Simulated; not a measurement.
# W(110) (Im-3m bulk, slab 7 Å thick) with one adsorbed N2 in a 2 × 2 cell: relaxation and tunnelling images

The task: relax W(110) (Im-3m bulk, slab 7 Å thick) with one adsorbed N2 in a 2 × 2 cell and compute the vacuum tail of its states by energy, as an STM tip samples it, and see how charge moves on adsorption.

The COD cell was measured well above room temperature, so it is larger than a cold one.

Method: DFT PBE+D3(BJ), scalar-relativistic, plane waves, PAW.

### Step 1. The structure to begin with

The structure is orthorhombic, space group Cmm2 (No. 35). Conventional cell: a = 6.389 Å, b = 9.036 Å, c = 27.857 Å, α = 90.00°, β = 90.00°, γ = 90.00°. W (site symmetry 2) has 6 W at 2.77 Å as nearest neighbours. W (site symmetry mm2) has 6 W at 2.77 Å as nearest neighbours. W (site symmetry m) is surrounded by 8 W at 2.77 Å. W (site symmetry 2) is surrounded by 8 W at 2.77 Å. W (site symmetry mm2) has 8 W at 2.77 Å as nearest neighbours. Only part of the 12 independent sites is listed.

Coordinates:

```
W N
1.0
     5.53321    0.00000    0.00000
    -1.84440    5.21676    0.00000
     0.00000    0.00000   27.85677
W N
16 2
Cartesian
  0.9222 1.3042 9.0000
  0.0000 3.9126 9.0000
  3.6888 1.3042 9.0000
  2.7666 3.9126 9.0000
  0.0000 0.0000 11.2589
  -0.9222 2.6084 11.2589
  2.7666 0.0000 11.2589
  1.8444 2.6084 11.2589
  0.9222 1.3042 13.5178
  0.0000 3.9126 13.5178
  3.6888 1.3042 13.5178
  2.7666 3.9126 13.5178
  0.0000 0.0000 15.7768
  -0.9222 2.6084 15.7768
  2.7666 0.0000 15.7768
  1.8444 2.6084 15.7768
  0.0000 3.9126 17.7568
  0.0000 3.9126 18.8568
```

Slab cut from the bulk at the bulk's listed lattice constants, lower half held.

### Step 2. Relaxing the atoms

Contents of input.yaml:

```yaml
crystal:
  lattice:
    - [5.5332095, 0.0, 0.0]
    - [-1.84440316, 5.21675996, 0.0]
    - [0.0, 0.0, 27.8567701714]
  atoms:
    - { symbol: W, position: [0.25, 0.25, 0.3230812454] }
    - { symbol: W, position: [0.25, 0.75, 0.3230812454] }
    - { symbol: W, position: [0.75, 0.25, 0.3230812454] }
    - { symbol: W, position: [0.75, 0.75, 0.3230812454] }
    - { symbol: W, position: [0.0, 0.0, 0.4041718879] }
    - { symbol: W, position: [0.0, 0.5, 0.4041718879] }
    - { symbol: W, position: [0.5, 0.0, 0.4041718879] }
    - { symbol: W, position: [0.5, 0.5, 0.4041718879] }
    - { symbol: W, position: [0.25, 0.25, 0.4852625304] }
    - { symbol: W, position: [0.25, 0.75, 0.4852625304] }
    - { symbol: W, position: [0.75, 0.25, 0.4852625304] }
    - { symbol: W, position: [0.75, 0.75, 0.4852625304] }
    - { symbol: W, position: [0.0, 0.0, 0.5663531728] }
    - { symbol: W, position: [0.0, 0.5, 0.5663531728] }
    - { symbol: W, position: [0.5, 0.0, 0.5663531728] }
    - { symbol: W, position: [0.5, 0.5, 0.5663531728] }
    - { symbol: "N", position: [0.25, 0.75, 0.6374310468] }
    - { symbol: "N", position: [0.25, 0.75, 0.6769187546] }
basis:
  ecutwfc: 420.0
  fft_grid_basis: typed
kpoints:
  mp_grid: { grid: [5, 5, 1] }
hamiltonian:
  xc: pbe
  dispersion: d3bj
  pseudopotentials: { kind: paw }
scf:
  occupations: { method: gaussian, width: 0.1 }
output:
  forces: true
  eigenvalues: true
efield:
  axis: 3
  dipole_correction: true
  ramp_width: 0.04
relax:
  adjacent_minimum: "off"
  f_tol: 0.04
  max_steps: 40
  constraints: [{ sites: [0, 1, 2, 3, 4, 5, 6, 7] }]
```

Command:

```sh
$ dft run input.yaml --threads 4 --pin off --max-ram 8847MiB --backend cpu --events-out ev --progress --plain --runs-dir out
```

The program printed:

```text
Warning: RAYON_NUM_THREADS=4 ignored (pool sized by the plan → 4); use --threads N
Engine: dft, aarch64-unknown-linux-gnu
Pseudopotentials: kind: paw
Pseudopotential: W, paw, valence charge 14, recommended cutoff 420 eV (normal), W.paw
Pseudopotential: N, paw, valence charge 5, recommended cutoff 420 eV (normal), N.paw
Functional definition: PBE
  parameter kappa = 0.804
  parameter beta = 0.06672455060314922
  exchange = pbe_x(kappa = kappa, mu = beta*pi^2/3)
  correlation = pbe_c(beta = beta)
Crystal: 18 atoms, lattice volume = 804.098 Å³
Basis set: ecut = 420 eV, 15737 PW (Γ), exchange–correlation on 80×80×384 points (8 copies of the dense FFT grid, shifted against one another)
Bands: 141, of which v1, the nominal top of the filled ones, is band 117 counted from 1 (116 counted from 0)
Symmetry: 4 space group operations
Space group: Cmm2 (ITA 35), of the structure as read, at distance tolerance 9.3e-5 Å
k-points: 9 of 25
Non-local potential: W, projectors of the file, l = 0: 3, l = 1: 2, l = 2: 2, l = 3: 1
Non-local potential: N, projectors of the file, l = 0: 2, l = 1: 2, l = 2: 1
PAW form: soft (Blöchl's): semilocal exchange-correlation on the pseudo side does not see the compensation charge
PAW one-centre angular grid: W, 590 points (default); XC on 64 Gauss nodes
PAW one-centre angular grid: N, 110 points (default); XC on 64 Gauss nodes
Initial density: superposition of atomic densities (neutral atoms: chi_scale 0, normalization atom), corrected by the library's trained network
Initial wavefunctions: pseudopotential atomic-orbital guess
Functional: x = pbe(κ = 0.804, μ = 0.2195149727645171), c = pbe(β = 0.06672455060314922)
SCF iter   1: F=—  HF=-166921.014058 eV  |F-HF|=—  |Δ(HF+E_count)|=         —  Δρ=1.01e-2  dr2=8.80e0  ethr=1.77e-3  p=-0.130 e·Å  D=-2.92e-2 V/Å  ΔV_dip=0.81 eV  dr2_dipole=1.01e0  V_vac-E_F(+/−)=5.86/5.05 eV  ⟨swp⟩=9.4  Hψ=6548  notcnv=0
efield: sawtooth ramp at fractional position 0.9800 (placed from the atoms, in the widest stretch of the axis that holds none; the zero of the levels goes with the place), width 0.0400; the density the first Hamiltonian is built on has a dipole p = -0.130 e·Å; the dipole correction subtracts the counter field D = -2.92e-2 V/Å, which shifts the + side's vacuum level by +0.81 eV against the − side's; the planar-averaged density in the ramp window peaks in size at 6.5e-6 e/Å³
preconditioner: auto → LDOS  [metal: Δε(μ)=0.014 eV  Ē_g=4.786 eV  σ=0.100 eV  W_gap=0.08  n_scr=134 (ndim 8)  ℏωp=13.4 eV  f_vac=0.582  D(μ)=13.48/eV (n_scr^D=76)  β→1.0]
SCF iter   2: F=—  HF=-166920.708085 eV  |F-HF|=—  |Δ(HF+E_count)|=   3.06e-1  Δρ=8.88e-3  dr2=2.90e0  ethr=1.77e-3  p=0.092 e·Å  D=2.08e-2 V/Å  ΔV_dip=-0.58 eV  dr2_dipole=9.81e-1  V_vac-E_F(+/−)=4.44/5.02 eV  ⟨swp⟩=3.0  Hψ=2069  notcnv=0  defer=128
SCF iter   3: F=—  HF=-166920.563823 eV  |F-HF|=—  |Δ(HF+E_count)|=   1.44e-1  Δρ=1.43e-3  dr2=6.54e-2  ethr=1.24e-3  p=0.007 e·Å  D=1.61e-3 V/Å  ΔV_dip=-0.04 eV  dr2_dipole=1.22e-2  V_vac-E_F(+/−)=4.93/4.98 eV  ⟨swp⟩=2.1  Hψ=2037  notcnv=0  defer=92
SCF iter   4: F=—  HF=-166920.559307 eV  |F-HF|=—  |Δ(HF+E_count)|=   4.52e-3  Δρ=4.16e-4  dr2=6.97e-3  ethr=2.79e-5  p=0.024 e·Å  D=5.36e-3 V/Å  ΔV_dip=-0.15 eV  dr2_dipole=2.13e-4  V_vac-E_F(+/−)=4.82/4.97 eV  ⟨swp⟩=2.0  Hψ=1762  notcnv=0  defer=101
SCF iter   5: F=—  HF=-166920.560078 eV  |F-HF|=—  |Δ(HF+E_count)|=   7.71e-4  Δρ=1.86e-4  dr2=1.24e-3  ethr=2.98e-6  p=0.027 e·Å  D=6.04e-3 V/Å  ΔV_dip=-0.17 eV  dr2_dipole=4.43e-4  V_vac-E_F(+/−)=4.80/4.96 eV  ⟨swp⟩=2.0  Hψ=1668  notcnv=0  defer=105
SCF iter   6: F=—  HF=-166920.560077 eV  |F-HF|=—  |Δ(HF+E_count)|=   8.77e-7  Δρ=7.24e-5  dr2=2.19e-4  ethr=5.31e-7  p=0.026 e·Å  D=5.89e-3 V/Å  ΔV_dip=-0.16 eV  dr2_dipole=9.03e-5  V_vac-E_F(+/−)=4.80/4.96 eV  ⟨swp⟩=2.1  Hψ=1605  notcnv=0  defer=105
SCF iter   7: F=-166920.560080 eV  HF=-166920.560083 eV  |F-HF|=2.79e-6  |Δ(HF+E_count)|=   5.80e-6  Δρ=2.28e-5  dr2=7.92e-6  ethr=1.71e-8  p=0.025 e·Å  D=5.73e-3 V/Å  ΔV_dip=-0.16 eV  dr2_dipole=7.43e-7  V_vac-E_F(+/−)=4.80/4.96 eV  ⟨swp⟩=16.1  Hψ=6990  notcnv=0
SCF 1 converged in 7 iterations: F = -166920.560080 eV  dr2 = 7.92e-6
relax step   1: F+E_penalty+E_count = -166920.56007975 eV  Δ(F+E_penalty+E_count) = +0.000e0 eV  max|allowed force component| = 3.892e0 eV/Å  Δτ_max = 0.0000 Å  (7 SCF iters, dr2 threshold 4.00e-5 eV, accepted)
[... from here on, the SCF cycles and remarks between the steps are left out ...]
relax step   2: F+E_penalty+E_count = -166920.67390750 eV  Δ(F+E_penalty+E_count) = -1.138e-1 eV  max|allowed force component| = 1.368e0 eV/Å  Δτ_max = 0.1947 Å  (6 SCF iters, dr2 threshold 1.00e-4 eV, accepted)
relax step   3: F+E_penalty+E_count = -166920.82938083 eV  Δ(F+E_penalty+E_count) = -1.555e-1 eV  max|allowed force component| = 6.406e-1 eV/Å  Δτ_max = 0.1222 Å  (6 SCF iters, dr2 threshold 1.00e-4 eV, accepted)
relax step   4: F+E_penalty+E_count = -166920.88552107 eV  Δ(F+E_penalty+E_count) = -5.614e-2 eV  max|allowed force component| = 1.583e0 eV/Å  Δτ_max = 0.1221 Å  (6 SCF iters, dr2 threshold 5.07e-5 eV, accepted)
relax step   5: F+E_penalty+E_count = -166920.90960289 eV  Δ(F+E_penalty+E_count) = -2.408e-2 eV  max|allowed force component| = 1.542e0 eV/Å  Δτ_max = 0.1951 Å  (7 SCF iters, dr2 threshold 1.00e-4 eV, accepted)
relax step   6: F+E_penalty+E_count = -166920.94100281 eV  Δ(F+E_penalty+E_count) = -3.140e-2 eV  max|allowed force component| = 5.792e-2 eV/Å  Δτ_max = 0.0314 Å  (5 SCF iters, dr2 threshold 1.00e-4 eV, accepted)
relax step   7: F+E_penalty+E_count = -166920.94101571 eV  Δ(F+E_penalty+E_count) = -1.290e-5 eV  max|allowed force component| = 5.696e-2 eV/Å  Δτ_max = 0.0000 Å  (5 SCF iters, accepted)
relax step   8: F+E_penalty+E_count = -166920.94138004 eV  Δ(F+E_penalty+E_count) = -3.643e-4 eV  max|allowed force component| = 3.386e-2 eV/Å  Δτ_max = 0.0082 Å  (7 SCF iters, accepted)
SCF converged after 7 iterations
Free energy (F): -166920.941380 eV
Harris-Foulkes:  -166920.941380 eV  (|F-HF|=8.79e-8)
Internal energy: -166920.864283 eV  (E = F + TS)
E sigma→0 (E₀):  -166920.902831 eV
Entropy (-TS):   -0.077097 eV (-4.283 meV/atom)
Fermi energy:    3.999217 eV
Dipole field:    D = -0.012047 V/Å  (p = -0.053534 e·Å, saw-weighted, corrected)
Work function:   Φ+ = 5.2925 eV   Φ− = 4.9569 eV
Levels:          The Fermi level and band energies are counted from a zero that moves with the ramp; work functions are not
--- Per-component energies (eV) ---
  E_band       = -5510.084668
  E_kinetic    = 7417.397327
  E_local      = -363383.284335  (includes V_loc(G=0)·N_el)
  E_nonlocal   = 110.630301
  E_hartree    = 178163.563402
  E_xc         = -4367.671063
  E_vxc        = -3941.991831  (∫ρ·V_xc dr)
  E_paw        = -137253.308403  (= ΣΔE_a)
  E_vpaw       = -2036.199748  (= ΣTr[D̂ρ^β])
  E_aug_tail   = -0.000792  (compensation charges beyond the density's cutoff)
  E_efield     = 0.000322  (sawtooth field / dipole correction)
  E_vefield    = -3.787098  (∫n·V_field dr)
  E_ewald      = 152399.952474
  E_disp       = -8.143516  (pairwise vdW)
  E_smearing   = -0.077097  (= −TS)
  E_closure    = -0.000000  (closes the sum)
  Σ components = -166920.941380   (vs F -166920.941380, Δ=0.00e0)
--- Forces (eV/Å), atoms counted from 1 ---
  atom   1  W     -0.00000000     0.00000000     0.86235575
  atom   2  W      0.00000000     0.00000000     0.82137391
  atom   3  W     -0.00000000     0.00000000     0.91817077
  atom   4  W     -0.00000000     0.00000000     0.86235575
  atom   5  W     -0.00594991     0.00420722    -0.90415460
  atom   6  W      0.01097889     0.01552650    -0.83276367
  atom   7  W     -0.01097889    -0.01552650    -0.83276367
  atom   8  W      0.00594991    -0.00420722    -0.90415460
  atom   9  W      0.00000000    -0.00000000     0.00230143
  atom  10  W      0.00000000     0.00000000    -0.02878937
  atom  11  W      0.00000000     0.00000000     0.03021357
  atom  12  W      0.00000000     0.00000000     0.00230143
  atom  13  W     -0.03386151     0.02394370     0.00709064
  atom  14  W     -0.00751740    -0.01063121    -0.00721324
  atom  15  W      0.00751740     0.01063121    -0.00721324
  atom  16  W      0.03386151    -0.02394370     0.00709064
  atom  17  N      0.00000000     0.00000000     0.00398838
  atom  18  N      0.00000000     0.00000000    -0.00028521
  max |Σ_I F_I| component: 9.53e-5 eV/Å
--- Band table (eV; the first three rows and the last of 9) ---
  k-point 0: bands = ["-70.1936", "-70.1311", "-70.1071", "-70.1008", "-70.0908", "-70.0765", "-70.0619", "-70.0351", "-70.0229", "-70.0165", "-69.9811", "-69.9359", "-69.9349", "-69.9176", "-69.9077", "-69.8788", "-35.0210", "-35.0115", "-35.0085", "-35.0076", "-34.9824", "-34.9498", "-34.8480", "-34.7992", "-34.7057", "-34.6577", "-34.6289", "-34.6261", "-34.6211", "-34.6161", "-34.6136", "-34.5448", "-34.4640", "-34.3902", "-34.3407", "-34.2801", "-34.2791", "-34.2540", "-34.2333", "-34.2224", "-34.2167", "-34.2104", "-34.2102", "-34.2039", "-34.1932", "-34.1427", "-34.1015", "-34.0281", "-33.9351", "-33.9335", "-33.9150", "-33.9069", "-33.8946", "-33.8905", "-33.8768", "-33.8683", "-33.7953", "-33.7916", "-33.7432", "-33.7015", "-33.6890", "-33.6841", "-33.6658", "-33.5833", "-18.7817", "-7.4830", "-4.9971", "-3.4860", "-3.4508", "-3.2940", "-2.4218", "-2.0441", "-1.9286", "-1.8531", "-1.8152", "-1.7791", "-1.7756", "-1.6217", "-1.4428", "-1.3405", "-0.6552", "-0.6345", "-0.5854", "-0.5718", "-0.3939", "-0.2882", "0.0059", "0.5764", "0.6684", "0.6868", "0.6925", "0.6991", "0.8724", "1.1257", "1.1390", "1.1630", "1.3111", "1.3530", "1.8918", "2.1530", "2.4326", "2.5215", "2.5783", "2.5861", "2.5913", "2.6026", "2.6642", "2.7526", "2.9178", "3.0516", "3.7713", "4.2792", "4.3212", "4.4193", "4.5580", "4.6195", "4.6888", "4.7093", "4.8509", "4.9976", "5.3732", "5.5325", "5.5507", "5.5818", "5.7368", "5.7522", "5.7620", "5.7992", "5.8098", "5.9294", "5.9756", "6.1053", "6.1394", "6.1828", "6.1831", "6.2280", "6.3233", "6.4361", "6.4962", "6.6860", "6.6989"]
[... 3 lines left out ...]
--- Relaxed structure (8 steps of the walk, 8 accepted, 0 SCFs on fresh bases) ---
  F+E_penalty+E_count = -166920.94138004 eV   max|allowed force component| = 3.386e-2 eV/Å
  atoms:
    - { symbol: W, position: [0.25000000000000006, 0.25000000000000006, 0.3230812454] }
    - { symbol: W, position: [0.25000000000000006, 0.75, 0.3230812454] }
    - { symbol: W, position: [0.75, 0.25, 0.3230812454] }
    - { symbol: W, position: [0.75, 0.75, 0.3230812454] }
    - { symbol: W, position: [0.0, 0.0, 0.4041718879000001] }
    - { symbol: W, position: [0.0, 0.5, 0.4041718879000001] }
    - { symbol: W, position: [0.5, -2.5849394142282115e-26, 0.4041718879000001] }
    - { symbol: W, position: [0.5000000000000001, 0.5000000000000001, 0.4041718879000001] }
    - { symbol: W, position: [0.25000000000000006, 0.25000000000000006, 0.4844534831109443] }
    - { symbol: W, position: [0.25000000000000006, 0.75, 0.48424365933608127] }
    - { symbol: W, position: [0.75, 0.25, 0.48365360973117333] }
    - { symbol: W, position: [0.75, 0.75, 0.4844534831109443] }
    - { symbol: W, position: [-0.002901539332866369, 0.00290153933286637, 0.5612508201848945] }
    - { symbol: W, position: [-0.0033824363280042236, 0.49661756367199583, 0.5625241016047245] }
    - { symbol: W, position: [0.5033824363280043, 0.003382436328004277, 0.5625241016047245] }
    - { symbol: W, position: [0.5029015393328664, 0.4970984606671337, 0.5612508201848945] }
    - { symbol: N, position: [0.25000000000000006, 0.75, 0.6197931550472567] }
    - { symbol: N, position: [0.25000000000000006, 0.75, 0.6614344097324205] }
```

Run time: 5.2 min. Hardware: 4 threads of Arm Neoverse V2, shared host; peak memory 2.6 GiB.

Relaxation path:

| step | E - E(step 1) (eV/cell) | largest force component (eV/Å) |
| --- | --- | --- |
| 1 | 0.0000 | 3.8919 |
| 2 | -0.1138 | 1.3676 |
| 3 | -0.2693 | 0.6406 |
| 4 | -0.3254 | 1.5835 |
| 5 | -0.3495 | 1.5422 |
| 6 | -0.3809 | 0.0579 |
| 7 | -0.3809 | 0.0570 |
| 8 | -0.3813 | 0.0339 |

Step 1 is the start.

The cell repeats along c, and a dipole correction in the vacuum removes the field between the copies.

Atoms 1, 2, 3, 4, 5, 6, 7, 8, counted from 1, stay fixed.

Read from this run: work function 5.29 eV (top face), 4.96 eV (bottom face); dipole along +c -0.054 e·Å per cell.

[end of part 1 of 4]
